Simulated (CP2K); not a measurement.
# AlBW (P1) in CP2K: reference runs

Aim: a first look at AlBW with PBE, on the cell as given.

Program: CP2K 2026.2. These are calculated values, not measurements. Logs are shortened: lines on timing, memory, paths and dates and some standing lists are left out, and cuts for length are marked.

## Step 1: The cell of the first run

The typed cell holds 6 atoms: a = 7.135 Å, b = 7.135 Å, c = 3.102 Å, α = 90.00°, β = 90.00°, γ = 154.07°.

## Step 2: Single point, PBE (all atoms moved at random, sigma 0.02 Å a component)

albw_scf.inp reads:

```
&GLOBAL
  PROJECT albw_scf
  RUN_TYPE ENERGY_FORCE
  PRINT_LEVEL LOW
&END GLOBAL
&FORCE_EVAL
  METHOD QS
  STRESS_TENSOR ANALYTICAL
  &DFT
    BASIS_SET_FILE_NAME BASIS_MOLOPT_UZH
    POTENTIAL_FILE_NAME POTENTIAL_UZH
    &MGRID
      CUTOFF 450
      REL_CUTOFF 60
      NGRIDS 4
    &END MGRID
    &QS
      METHOD GPW
      EPS_DEFAULT 1.0E-10
    &END QS
    &KPOINTS
      SCHEME MONKHORST-PACK 9 9 9
      GAMMA_CENTERED T
      SYMMETRY T
      SYMMETRY_BACKEND SPGLIB
    &END KPOINTS
    &SCF
      SCF_GUESS ATOMIC
      EPS_SCF 1.0E-6
      MAX_SCF 100
      ADDED_MOS 24
      CHOLESKY OFF
      EPS_EIGVAL 1.0E-7
      &DIAGONALIZATION ON
        ALGORITHM STANDARD
      &END DIAGONALIZATION
      &MIXING ON
        METHOD BROYDEN_MIXING
        ALPHA 0.4
        BETA 1.5
        NBUFFER 8
      &END MIXING
      &SMEAR ON
        METHOD FERMI_DIRAC
        ELECTRONIC_TEMPERATURE [K] 580.226
      &END SMEAR
    &END SCF
    &XC
      &XC_FUNCTIONAL
        &GGA_X_PBE
        &END GGA_X_PBE
        &GGA_C_PBE
        &END GGA_C_PBE
      &END XC_FUNCTIONAL
    &END XC
    &PRINT
      &KPOINTS ON
      &END KPOINTS
      &MULLIKEN ON
      &END MULLIKEN
      &MO ON
        ENERGIES T
        OCCUPATION_NUMBERS T
        &EACH
          QS_SCF 0
        &END EACH
        ADD_LAST NUMERIC
      &END MO
      &LOWDIN ON
      &END LOWDIN
      &HIRSHFELD ON
        SHAPE_FUNCTION DENSITY
      &END HIRSHFELD
    &END PRINT
  &END DFT
  &SUBSYS
    &CELL
      A 7.1348492866 0.0000000000 0.0000000000
      B -6.4165269964 3.1199768665 0.0000000000
      C 0.0000000000 0.0000000000 3.1020000000
      PERIODIC XYZ
    &END CELL
    &COORD
      SCALED
      Al  0.6973065500 0.3032630300 0.2414325100
      Al  0.3002233200 0.7004552600 0.7508049500
      B   0.5429557400 0.4696366300 0.2569519600
      B   0.4623673500 0.5364070100 0.7540897600
      W   0.0764117300 0.8956959400 0.7614435700
      W   0.9207353100 0.0945421300 0.2352772500
    &END COORD
    &KIND Al
      BASIS_SET TZVP-MOLOPT-PBE-GTH-q3
      POTENTIAL GTH-PBE-q3
    &END KIND
    &KIND B
      BASIS_SET TZVP-MOLOPT-PBE-GTH-q3
      POTENTIAL GTH-PBE-q3
    &END KIND
    &KIND W
      BASIS_SET TZVP-MOLOPT-PBE-GTH-q14
      POTENTIAL GTH-PBE-q14
    &END KIND
    &PRINT
      &ATOMIC_COORDINATES ON
      &END ATOMIC_COORDINATES
      &CELL ON
      &END CELL
    &END PRINT
  &END SUBSYS
  &PRINT
    &FORCES ON
    &END FORCES
    &STRESS_TENSOR ON
    &END STRESS_TENSOR
  &END PRINT
&END FORCE_EVAL
```

Potentials or basis: POTENTIAL_UZH Al GTH-PBE-q3, B GTH-PBE-q3, W GTH-PBE-q14; TZVP-MOLOPT-PBE-GTH basis.

Started as:

```
> OMP_NUM_THREADS=1 mpirun -n 2 cp2k.psmp -i albw_scf.inp -o albw_scf.out
```

albw_scf.out:

```text

 CP2K| version string:                                       CP2K version 2026.2
 CP2K| Input file name                                              albw_scf.inp

 GLOBAL| Force Environment number                                              1
 GLOBAL| Basis set file name                                    BASIS_MOLOPT_UZH
 GLOBAL| Potential file name                                       POTENTIAL_UZH
 GLOBAL| MM Potential file name                                     MM_POTENTIAL
 GLOBAL| Coordinate file name                                      __STD_INPUT__
 GLOBAL| Method name                                                        CP2K
 GLOBAL| Project name                                                   albw_scf
 GLOBAL| Run type                                                   ENERGY_FORCE
 GLOBAL| FFT library                                                       FFTW3
 GLOBAL| Diagonalization library                                       ScaLAPACK
 GLOBAL| Cholesky decomposition library                                ScaLAPACK
 GLOBAL| DGEMM library                                                      BLAS
 GLOBAL| Direct generalized diagonalization requested                          F
 GLOBAL| Matrix multiplication library                                 ScaLAPACK
 GLOBAL| Global print level                                                  LOW
 GLOBAL| Total number of message passing processes                             2
 GLOBAL| Number of threads for this process                                    1
 GLOBAL| CPU model name                                                  UNKNOWN

 CELL| Volume [angstrom^3]:                                            69.052272
 CELL| Vector a [angstrom]:       7.135     0.000     0.000   |a| =     7.134849
 CELL| Vector b [angstrom]:      -6.417     3.120     0.000   |b| =     7.134849
 CELL| Vector c [angstrom]:       0.000     0.000     3.102   |c| =     3.102000
 CELL| Angle (b,c), alpha [degree]:                                    90.000000
 CELL| Angle (a,c), beta  [degree]:                                    90.000000
 CELL| Angle (a,b), gamma [degree]:                                   154.069091
 CELL| Numerically orthorhombic:                                              NO
 CELL| Periodicity                                                           XYZ

 CELL_REF| Volume [angstrom^3]:                                        69.052272
 CELL_REF| Vector a [angstrom     7.135     0.000     0.000   |a| =     7.134849
 CELL_REF| Vector b [angstrom    -6.417     3.120     0.000   |b| =     7.134849
 CELL_REF| Vector c [angstrom     0.000     0.000     3.102   |c| =     3.102000
 CELL_REF| Angle (b,c), alpha [degree]:                                90.000000
 CELL_REF| Angle (a,c), beta  [degree]:                                90.000000
 CELL_REF| Angle (a,b), gamma [degree]:                               154.069091
 CELL_REF| Numerically orthorhombic:                                          NO
 CELL_REF| Periodicity                                                       XYZ

 GENERATE|  Preliminary Number of Bonds generated:                             0
 GENERATE|  Achieved consistency in connectivity generation.

 *******************************************************************************
 *******************************************************************************
 **            Copyright (C) by CP2K developers group (2000-2026)             **
 *******************************************************************************

 TOTAL NUMBERS AND MAXIMUM NUMBERS

  Total number of            - Atomic kinds:                                   3
                             - Atoms:                                          6
                             - Shell sets:                                     6
                             - Shells:                                        50
                             - Primitive Cartesian functions:                 30
                             - Cartesian basis functions:                    154
                             - Spherical basis functions:                    138

  Maximum angular momentum of- Orbital basis functions:                        3
                             - Local part of the GTH pseudopotential:          2
                             - Non-local part of the GTH pseudopotential:      4

 MODULE QUICKSTEP: ATOMIC COORDINATES IN ANGSTROM

   Atom Kind Element         X             Y             Z       Z(eff)     Mass
      1    1 Al   13      3.029282      0.946174      0.748924   3.0000  26.9815
      2    1 Al   13     -2.352442      2.185404      2.328997   3.0000  26.9815
      3    2 B     5      0.860471      1.465255      0.797065   3.0000  10.8110
      4    2 B     5     -0.142949      1.673577      2.339186   3.0000  10.8110
      5    3 W    74     -5.202071      2.794551      2.361998  14.0000 183.8400
      6    3 W    74      5.962676      0.294969      0.729830  14.0000 183.8400

 SCF PARAMETERS         Density guess:                                    ATOMIC
[... 84 lines left out ...]

 Number of orbital functions:                                                138
 Number of independent orbital functions:                                    138

 SCF WAVEFUNCTION OPTIMIZATION

  Step     Update method      Time    Convergence         Total energy    Change
  ------------------------------------------------------------------------------
     1 NoMix/Diag. 0.40E+00   18.3     2.25802237      -148.2394607269 -1.48E+02
     2 Broy./Diag. 0.40E+00   15.6     0.08523895      -147.7555712953  4.84E-01
     3 Broy./Diag. 0.40E+00   15.6     0.11737846      -146.8110766349  9.44E-01
     4 Broy./Diag. 0.40E+00   15.5     0.05113204      -146.0972809071  7.14E-01
     5 Broy./Diag. 0.40E+00   15.5     0.00658951      -146.2777324983 -1.80E-01
     6 Broy./Diag. 0.40E+00   15.5     0.01076461      -146.1975592619  8.02E-02
     7 Broy./Diag. 0.40E+00   15.4     0.00139795      -146.1838598021  1.37E-02
     8 Broy./Diag. 0.40E+00   15.4     0.00065496      -146.1776647725  6.20E-03
     9 Broy./Diag. 0.40E+00   15.4     0.00043996      -146.1779136304 -2.49E-04
    10 Broy./Diag. 0.40E+00   15.4     0.00004543      -146.1779894782 -7.58E-05
    11 Broy./Diag. 0.40E+00   15.2     0.00005619      -146.1780920947 -1.03E-04
    12 Broy./Diag. 0.40E+00   15.1     0.00000536      -146.1781209882 -2.89E-05
    13 Broy./Diag. 0.40E+00   15.1     0.00000363      -146.1781125658  8.42E-06
    14 Broy./Diag. 0.40E+00   15.1     0.00000113      -146.1781077718  4.79E-06
    15 Broy./Diag. 0.40E+00   15.0     0.00000047      -146.1781065205  1.25E-06

  *** SCF run converged in    15 steps ***

  Electronic density on regular grids:        -39.9999999998        0.0000000002
  Core density on regular grids:               39.9999999944       -0.0000000056
  Total charge density on r-space grids:       -0.0000000055
  Total charge density g-space grids:          -0.0000000055

  Overlap energy of the core charge distribution:               0.00000002885946
  Self energy of the core charge distribution:               -228.04800258585857
  Core Hamiltonian energy:                                     51.20690194539140
  Hartree energy:                                              50.11072250982712
  Exchange-correlation energy:                                -19.44735316771482
  Electronic entropic energy:                                  -0.00037525105653
  Fermi energy:                                                 0.48343223717916

  Total energy:                                              -146.17810652053731
  Total energy (extrapolated to T->0):                       -146.17791889500904

 MO| EIGENVALUES AND OCCUPATION NUMBERS FOR K POINT 1
 MO|
 MO|  Index      Eigenvalue [a.u.]        Eigenvalue [eV]             Occupation
 MO|      1              -2.242126             -61.011344               2.000000
 MO|      2              -2.240870             -60.977187               2.000000
 MO|      3              -0.951185             -25.883061               2.000000
 MO|      4              -0.950604             -25.867240               2.000000
 MO|      5              -0.942666             -25.651256               2.000000
 MO|      6              -0.941281             -25.613558               2.000000
[... 686 lines left out ...]
 MO|     43               1.092996              29.741926               0.000000
 MO|     44               1.140838              31.043775               0.000000
 MO| Sum:                                                              41.999624
 MO| E(Fermi):            0.483432 a.u.         13.154860 eV

 [... the levels of further k-points ...]

 !-----------------------------------------------------------------------------!
                     Mulliken Population Analysis

 #  Atom  Element  Kind  Atomic population                           Net charge
       1     Al       1          3.158490                             -0.158490
       2     Al       1          3.112986                             -0.112986
       3     B        2          2.379200                              0.620800
       4     B        2          2.460760                              0.539240
       5     W        3         14.430106                             -0.430106
       6     W        3         14.458458                             -0.458458
 # Total charge                             40.000000                 -0.000000

 !-----------------------------------------------------------------------------!

 !-----------------------------------------------------------------------------!
                           Hirshfeld Charges

  #Atom  Element  Kind  Ref Charge     Population                    Net charge
      1       Al     1       3.000          2.993                         0.007
      2       Al     1       3.000          2.983                         0.017
      3       B      2       3.000          3.134                        -0.134
      4       B      2       3.000          3.133                        -0.133
      5       W      3      14.000         13.881                         0.119
      6       W      3      14.000         13.875                         0.125

  Total Charge                                                           -0.000
 !-----------------------------------------------------------------------------!

 LOWDIN POPULATION ANALYSIS

 #  Atom  Element  Kind  Atomic population                           Net charge
       1     Al       1          2.443997                              0.556003
       2     Al       1          2.402106                              0.597894
       3     B        2          2.827433                              0.172567
       4     B        2          2.823707                              0.176293
       5     W        3         14.755703                             -0.755703
       6     W        3         14.747054                             -0.747054
 # Total charge                             40.000000                 -0.000000

 ENERGY| Total FORCE_EVAL ( QS ) energy [hartree]           -146.178106604987278

 FORCES| Atomic forces [hartree/bohr]
 FORCES|   Atom     x               y               z               |f|
 FORCES|      1  1.32451230E-02 -6.64212334E-03  6.38196157E-03   1.61332117E-02
 FORCES|      2 -1.08935386E-03  1.24515311E-03 -3.71235802E-03   4.06432038E-03
 FORCES|      3 -1.24651888E-02 -4.97001380E-03  8.92973683E-04   1.34491402E-02
 FORCES|      4  1.44226854E-02 -1.65795054E-03 -8.45080468E-03   1.67981771E-02
 FORCES|      5  4.27321696E-03  1.40968352E-02 -1.24643380E-02   1.92961361E-02
 FORCES|      6 -1.83995800E-02 -2.06900366E-03  1.73350995E-02   2.53639704E-02
 FORCES| Sum    -1.30972455E-05  2.89700093E-06 -1.74658833E-05
 FORCES| Total atomic force                                       2.20224325E-05

 STRESS| Analytical stress tensor [bar]
 STRESS|                        x                   y                   z
 STRESS|      x        5.61359282951E+04  -8.19854090043E+03  -2.98454573860E+03
 STRESS|      y       -8.19854090043E+03   4.64860839859E+04  -2.29853923068E+03
 STRESS|      z       -2.98454573860E+03  -2.29853923068E+03   3.76172543388E+04
 STRESS| 1/3 Trace                                             4.67464222066E+04
 STRESS| Determinant                                           9.48120831877E+13

 STRESS| Eigenvectors and eigenvalues of the analytical stress tensor [bar]
 STRESS|                        1                   2                   3
 STRESS| Eigenvalues   3.55875043301E+04   4.37350758338E+04   6.09166864559E+04
 STRESS|      x           0.285641951698      0.397449831863      0.872033432033
 STRESS|      y           0.398672752330      0.778188092569     -0.485266245615
 STRESS|      z           0.871475020858     -0.486268365962     -0.063830747168
```

Wall time 4.3 min (2 MPI ranks of Arm Neoverse V2, shared host).

What came out:

| Property | Result |
| --- | --- |
| Free energy | -3977.7086 eV |
| Pressure | 4.7 GPa |
| Largest force | 1.304 eV/Å |
| Band gap on the k mesh | none (metal or under the smearing width) |
| Mulliken charges | Al -0.16, -0.11; B +0.62, +0.54; W -0.43, -0.46 e |
| Hirshfeld charges | Al +0.01, +0.02; B -0.13; W +0.12 e |

Forces in eV/Å, atoms in the order of the input:
```
Al   0.681 -0.342  0.328
Al  -0.056  0.064 -0.191
B   -0.641 -0.256  0.046
B    0.742 -0.085 -0.435
W    0.220  0.725 -0.641
W   -0.946 -0.106  0.891
```

Stress tensor (GPa, compression positive):
```
 5.61 -0.82 -0.30
-0.82  4.65 -0.23
-0.30 -0.23  3.76
```

Levels at points of the mesh, in eV from the Fermi level:
| k point | band 18 | band 19 | band 20 | band 21 | band 22 | band 23 |
| --- | --- | --- | --- | --- | --- | --- |
| (0.00, 0.00, 0.00) | -0.64 | 0.00 | 0.26 | 1.00 | 1.17 | 1.88 |

Caveat: Mulliken charges move with the basis; the basis of atomic orbitals isn't converged, which shifts pressures, moduli and gaps; forces of over 1 eV/Å show positions far from the minimum, so gaps and moduli don't describe the material at rest. Spin-orbit coupling is left out, which matters for the levels of W.
